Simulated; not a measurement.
**The first electron to leave Pa⁺**

Pa⁺ stands in [Rn] 5f(5/2: 2, 7/2: 0) 7s2. From which sub-shell is an electron easiest to take? Each removal is a run of its own. The parent's configuration is the lowest that an earlier search found at this level.

Method: Dirac Kohn-Sham, relativistic LDA (MacDonald-Vosko exchange, VWN5 correlation), spin-unpolarised, spherical densities, finite nucleus. Code: a radial shooting solver on a logarithmic mesh, Libxc functionals.

4 further runs of the same task are left out: 4 set aside as unsound or not needed.

## (1) The atom as given

| Quantity | Value |
| --- | --- |
| element | protactinium (Z = 91) |
| charge | +1 |
| electrons | 90 |
| configuration | [Rn] 5f(5/2: 2, 7/2: 0) 7s2 |
| nuclear rms radius | 5.6995 fm |

In the logs a row gives level, spin channel, occupation and eigenvalue; Etot, Ekin, Encl (electron-nucleus), Eh (Hartree) and Exc are energies, all in hartree; err is the last residual, it the number of iterations.

A shell typed twice in an input gives the lower j, then the higher j.

## (2) The parent, Pa⁺

The parent was computed earlier with the same settings: E = -27207.785838 hartree. Its outer levels (eV):

| level | occupation | energy (eV) |
| --- | --- | --- |
| 5d3/2 | 4 | -104.24 |
| 5d5/2 | 6 | -96.836 |
| 6s1/2 | 2 | -52.553 |
| 6p1/2 | 2 | -35.752 |
| 6p3/2 | 4 | -27.521 |
| 5f5/2 | 2 | -10.026 |
| 7s1/2 | 2 | -9.904 |
| 5f7/2 | 0 | -9.304 |

## (3) Remove 7s1/2: [Rn] 5f(5/2: 2, 7/2: 0) 7s1

The run's settings:

```text
Z 91
configuration [Rn] 5f2 5f0 7s1
relativity Dirac
functional lda_x_rel,vwn5
spin unpolarised
j_filling energy
nucleus finite rms 5.6995 fm
c 137.035999084
```

Log:

```text
1s1/2   1   2.0000       -4107.36342990
2s1/2   1   2.0000        -765.15910397
2p1/2   1   2.0000        -738.60391291
2p3/2   1   4.0000        -607.46141980
3s1/2   1   2.0000        -192.93625105
3p1/2   1   2.0000        -180.66803366
3p3/2   1   4.0000        -150.50287925
3d3/2   1   4.0000        -130.68805762
3d5/2   1   6.0000        -124.48891958
4s1/2   1   2.0000         -49.14454195
4p1/2   1   2.0000         -43.59590537
4p3/2   1   4.0000         -35.76141116
4d3/2   1   4.0000         -26.80228405
4d5/2   1   6.0000         -25.34767487
4f5/2   1   6.0000         -13.52549831
4f7/2   1   8.0000         -13.14878867
5s1/2   1   2.0000         -11.23533102
5p1/2   1   2.0000          -9.08904854
5p3/2   1   4.0000          -7.25261734
5d3/2   1   4.0000          -4.09395529
5d5/2   1   6.0000          -3.82185898
5f5/2   1   2.0000          -0.62789480
5f7/2   1   0.0000          -0.60078558
6s1/2   1   2.0000          -2.19309787
6p1/2   1   2.0000          -1.57417012
6p3/2   1   4.0000          -1.26894808
7s1/2   1   1.0000          -0.57395406
Etot -27207.317932076578
Ekin 32926.55899148452
Encl -69883.82701807379
Eh 10139.095662206928
Exc -389.14556769423467
err 8.615213751566922e-09
it 14
```

E − E(parent) = 12.732 eV.

## (4) Remove 5f5/2: [Rn] 5f(5/2: 1, 7/2: 0) 7s2

Settings, as their differences from step 3:

```diff
@@ -1,3 +1,3 @@
 Z 91
-configuration [Rn] 5f2 5f0 7s1
+configuration [Rn] 5f1 5f0 7s2
 relativity Dirac
```

Log:

```text
1s1/2   1   2.0000       -4107.59681350
2s1/2   1   2.0000        -765.40655739
2p1/2   1   2.0000        -738.84844946
2p3/2   1   4.0000        -607.70869600
3s1/2   1   2.0000        -193.19675722
3p1/2   1   2.0000        -180.92775904
3p3/2   1   4.0000        -150.76346678
3d3/2   1   4.0000        -130.94769758
3d5/2   1   6.0000        -124.74899300
4s1/2   1   2.0000         -49.40177040
4p1/2   1   2.0000         -43.85310113
4p3/2   1   4.0000         -36.01792361
4d3/2   1   4.0000         -27.05898008
4d5/2   1   6.0000         -25.60421854
4f5/2   1   6.0000         -13.78355186
4f7/2   1   8.0000         -13.40672594
5s1/2   1   2.0000         -11.48718622
5p1/2   1   2.0000          -9.33943522
5p3/2   1   4.0000          -7.49870798
5d3/2   1   4.0000          -4.33219959
5d5/2   1   6.0000          -4.05777396
5f5/2   1   1.0000          -0.81145188
5f7/2   1   0.0000          -0.78105064
6s1/2   1   2.0000          -2.36754768
6p1/2   1   2.0000          -1.73117359
6p3/2   1   4.0000          -1.40523961
7s1/2   1   2.0000          -0.62879160
Etot -27207.201674071373
Ekin 32927.12406624386
Encl -69863.24788569403
Eh 10117.70008809496
Exc -388.7779427161606
err 6.696882303241868e-09
it 14
```

E − E(parent) = 15.896 eV.

## (5) Remove 6p3/2: [Hg] 5f(5/2: 2, 7/2: 0) 6p(1/2: 2, 3/2: 3) 7s2

Settings, as their differences from step 4:

```diff
@@ -1,3 +1,3 @@
 Z 91
-configuration [Rn] 5f1 5f0 7s2
+configuration [Hg] 5f2 5f0 6p2 6p3 7s2
 relativity Dirac
```

Log:

```text
1s1/2   1   2.0000       -4107.52283246
2s1/2   1   2.0000        -765.31575026
2p1/2   1   2.0000        -738.76169184
2p3/2   1   4.0000        -607.61842516
3s1/2   1   2.0000        -193.08986553
3p1/2   1   2.0000        -180.82192391
3p3/2   1   4.0000        -150.65647225
3d3/2   1   4.0000        -130.84187080
3d5/2   1   6.0000        -124.64261376
4s1/2   1   2.0000         -49.29727076
4p1/2   1   2.0000         -43.74867003
4p3/2   1   4.0000         -35.91399785
4d3/2   1   4.0000         -26.95483451
4d5/2   1   6.0000         -25.50015902
4f5/2   1   6.0000         -13.67778869
4f7/2   1   8.0000         -13.30105171
5s1/2   1   2.0000         -11.38526677
5p1/2   1   2.0000          -9.23880652
5p3/2   1   4.0000          -7.40182041
5d3/2   1   4.0000          -4.24210642
5d5/2   1   6.0000          -3.96965548
5f5/2   1   2.0000          -0.75665328
5f7/2   1   0.0000          -0.72800759
6s1/2   1   2.0000          -2.32328880
6p1/2   1   2.0000          -1.69534886
6p3/2   1   3.0000          -1.37827696
7s1/2   1   2.0000          -0.62418124
Etot -27206.593592966998
Ekin 32926.14634839475
Encl -69869.72605326047
Eh 10125.912869891079
Exc -388.9267579923566
err 7.98097160383454e-09
it 14
```

E − E(parent) = 32.443 eV.

## (6) Remove 6p1/2: [Hg] 5f(5/2: 2, 7/2: 0) 6p(1/2: 1, 3/2: 4) 7s2

Settings, as their differences from step 5:

```diff
@@ -1,3 +1,3 @@
 Z 91
-configuration [Hg] 5f2 5f0 6p2 6p3 7s2
+configuration [Hg] 5f2 5f0 6p1 6p4 7s2
 relativity Dirac
```

Log:

```text
1s1/2   1   2.0000       -4107.56780284
2s1/2   1   2.0000        -765.35414226
2p1/2   1   2.0000        -738.80061793
2p3/2   1   4.0000        -607.65660274
3s1/2   1   2.0000        -193.12658945
3p1/2   1   2.0000        -180.85878649
3p3/2   1   4.0000        -150.69311940
3d3/2   1   4.0000        -130.87854723
3d5/2   1   6.0000        -124.67924096
4s1/2   1   2.0000         -49.33348605
4p1/2   1   2.0000         -43.78490506
4p3/2   1   4.0000         -35.95012597
4d3/2   1   4.0000         -26.99092182
4d5/2   1   6.0000         -25.53621227
4f5/2   1   6.0000         -13.71376217
4f7/2   1   8.0000         -13.33701063
5s1/2   1   2.0000         -11.42002309
5p1/2   1   2.0000          -9.27341289
5p3/2   1   4.0000          -7.43593577
5d3/2   1   4.0000          -4.27507722
5d5/2   1   6.0000          -4.00228422
5f5/2   1   2.0000          -0.78043207
5f7/2   1   0.0000          -0.75125116
6s1/2   1   2.0000          -2.34515776
6p1/2   1   1.0000          -1.71419148
6p3/2   1   4.0000          -1.39360795
7s1/2   1   2.0000          -0.62755626
Etot -27206.274764659967
Ekin 32924.933310919994
Encl -69865.23553977323
Eh 10122.903889207382
Exc -388.87642501410994
err 7.825839637658043e-09
it 14
```

E − E(parent) = 41.118 eV.

## (7) Ion rearranged (move 7s1/2 to 7p1/2 after a removal): [Rn] 5f(5/2: 2, 7/2: 0) 7p(1/2: 1, 3/2: 0)

Settings, as their differences from step 6:

```diff
@@ -1,3 +1,3 @@
 Z 91
-configuration [Hg] 5f2 5f0 6p1 6p4 7s2
+configuration [Rn] 5f2 5f0 7p1 7p0
 relativity Dirac
```

Log:

```text
1s1/2   1   2.0000       -4107.39589718
2s1/2   1   2.0000        -765.19157858
2p1/2   1   2.0000        -738.63625514
2p3/2   1   4.0000        -607.49380952
3s1/2   1   2.0000        -192.96873110
3p1/2   1   2.0000        -180.70048500
3p3/2   1   4.0000        -150.53534270
3d3/2   1   4.0000        -130.72052943
3d5/2   1   6.0000        -124.52139347
4s1/2   1   2.0000         -49.17708841
4p1/2   1   2.0000         -43.62844220
4p3/2   1   4.0000         -35.79394647
4d3/2   1   4.0000         -26.83481729
4d5/2   1   6.0000         -25.38020622
4f5/2   1   6.0000         -13.55801936
4f7/2   1   8.0000         -13.18130911
5s1/2   1   2.0000         -11.26769746
5p1/2   1   2.0000          -9.12139522
5p3/2   1   4.0000          -7.28491881
5d3/2   1   4.0000          -4.12620714
5d5/2   1   6.0000          -3.85409796
5f5/2   1   2.0000          -0.65868532
5f7/2   1   0.0000          -0.63139920
6s1/2   1   2.0000          -2.22480389
6p1/2   1   2.0000          -1.60511850
6p3/2   1   4.0000          -1.29858409
7p1/2   1   1.0000          -0.45017235
7p3/2   1   0.0000          -0.40043314
Etot -27207.1757025996
Ekin 32926.35363424315
Encl -69880.65107460256
Eh 10136.22979077762
Exc -389.10805301780823
err 1.6904942157171648e-08
it 15
```

E − E(parent) = 16.603 eV.

## (8) Ion rearranged (move 7s1/2 to 6d3/2 after a removal): [Rn] 5f(5/2: 2, 7/2: 0) 6d(3/2: 1, 5/2: 0)

Settings, as their differences from step 7:

```diff
@@ -1,3 +1,3 @@
 Z 91
-configuration [Rn] 5f2 5f0 7p1 7p0
+configuration [Rn] 5f2 5f0 6d1 6d0
 relativity Dirac
```

Log:

```text
1s1/2   1   2.0000       -4107.30218212
2s1/2   1   2.0000        -765.09466557
2p1/2   1   2.0000        -738.53969189
2p3/2   1   4.0000        -607.39689930
3s1/2   1   2.0000        -192.87286143
3p1/2   1   2.0000        -180.60458504
3p3/2   1   4.0000        -150.43951305
3d3/2   1   4.0000        -130.62431928
3d5/2   1   6.0000        -124.42524110
4s1/2   1   2.0000         -49.08154447
4p1/2   1   2.0000         -43.53289534
4p3/2   1   4.0000         -35.69843700
4d3/2   1   4.0000         -26.73924493
4d5/2   1   6.0000         -25.28465010
4f5/2   1   6.0000         -13.46254860
4f7/2   1   8.0000         -13.08584526
5s1/2   1   2.0000         -11.17266801
5p1/2   1   2.0000          -9.02638223
5p3/2   1   4.0000          -7.18993297
5d3/2   1   4.0000          -4.03106334
5d5/2   1   6.0000          -3.75892532
5f5/2   1   2.0000          -0.56888837
5f7/2   1   0.0000          -0.54225064
6s1/2   1   2.0000          -2.13171856
6p1/2   1   2.0000          -1.51542496
6p3/2   1   4.0000          -1.21409913
6d3/2   1   1.0000          -0.53205815
6d5/2   1   0.0000          -0.50856043
Etot -27207.313428817455
Ekin 32926.3075760326
Encl -69889.04787444246
Eh 10144.66946023017
Exc -389.2425906377672
err 9.025651633646811e-09
it 14
```

E − E(parent) = 12.855 eV.

## (9) Ion rearranged (move 7s1/2 to 5f5/2 after a removal): [Rn] 5f(5/2: 3, 7/2: 0)

Settings, as their differences from step 8:

```diff
@@ -1,3 +1,3 @@
 Z 91
-configuration [Rn] 5f2 5f0 6d1 6d0
+configuration [Rn] 5f3 5f0
 relativity Dirac
```

Log:

```text
1s1/2   1   2.0000       -4107.16304446
2s1/2   1   2.0000        -764.94742833
2p1/2   1   2.0000        -738.39455507
2p3/2   1   4.0000        -607.24988200
3s1/2   1   2.0000        -192.71422530
3p1/2   1   2.0000        -180.44664413
3p3/2   1   4.0000        -150.28075444
3d3/2   1   4.0000        -130.46672346
3d5/2   1   6.0000        -124.26723377
4s1/2   1   2.0000         -48.92429887
4p1/2   1   2.0000         -43.37569370
4p3/2   1   4.0000         -35.54157085
4d3/2   1   4.0000         -26.58230562
4d5/2   1   6.0000         -25.12776556
4f5/2   1   6.0000         -13.30446585
4f7/2   1   8.0000         -12.92782071
5s1/2   1   2.0000         -11.01732613
5p1/2   1   2.0000          -8.87200487
5p3/2   1   4.0000          -7.03841636
5d3/2   1   4.0000          -3.88539938
5d5/2   1   6.0000          -3.61499614
5f5/2   1   3.0000          -0.46808658
5f7/2   1   0.0000          -0.44422335
6s1/2   1   2.0000          -2.03391772
6p1/2   1   2.0000          -1.43006425
6p3/2   1   4.0000          -1.14263466
Etot -27207.3196190885
Ekin 32926.00565330316
Encl -69901.52857476553
Eh 10157.676680027922
Exc -389.4733776540528
err 1.209065684925986e-08
it 14
```

E − E(parent) = 12.686 eV.

## (10) Summary of results

| case | final configuration | Δ-SCF (eV) | −ε of the level emptied (eV) |
| --- | --- | --- | --- |
| ion rearranged (move 7s1/2 to 5f5/2 after a removal) | [Rn] 5f(5/2: 3, 7/2: 0) | 12.686 | - |
| remove 7s1/2 | [Rn] 5f(5/2: 2, 7/2: 0) 7s1 | 12.732 | 9.904 |
| ion rearranged (move 7s1/2 to 6d3/2 after a removal) | [Rn] 5f(5/2: 2, 7/2: 0) 6d(3/2: 1, 5/2: 0) | 12.855 | - |
| remove 5f5/2 | [Rn] 5f(5/2: 1, 7/2: 0) 7s2 | 15.896 | 10.026 |
| ion rearranged (move 7s1/2 to 7p1/2 after a removal) | [Rn] 5f(5/2: 2, 7/2: 0) 7p(1/2: 1, 3/2: 0) | 16.603 | - |
| remove 6p3/2 | [Hg] 5f(5/2: 2, 7/2: 0) 6p(1/2: 2, 3/2: 3) 7s2 | 32.443 | 27.521 |
| remove 6p1/2 | [Hg] 5f(5/2: 2, 7/2: 0) 6p(1/2: 1, 3/2: 4) 7s2 | 41.118 | 35.752 |

In words: The 7s1/2 electron leaves first, at 12.732 eV; the next cheapest, 5f5/2, costs 15.896 eV. 7s1/2 is also the highest occupied level of the parent. A rearrangement lowers the ion further, to [Rn] 5f(5/2: 3, 7/2: 0) at 12.686 eV. NIST lists 11.9 eV (semi-empirical); its ground configuration differs from the one found lowest here for the ion. Spin polarisation and multiplet splitting are left out, so open shells lie too high by an amount that depends on their filling.

Timing: 8 timed runs behind this needed 0.25 to 0.27 s of wall time each (median 0.25 s), on one thread (processor not recorded).
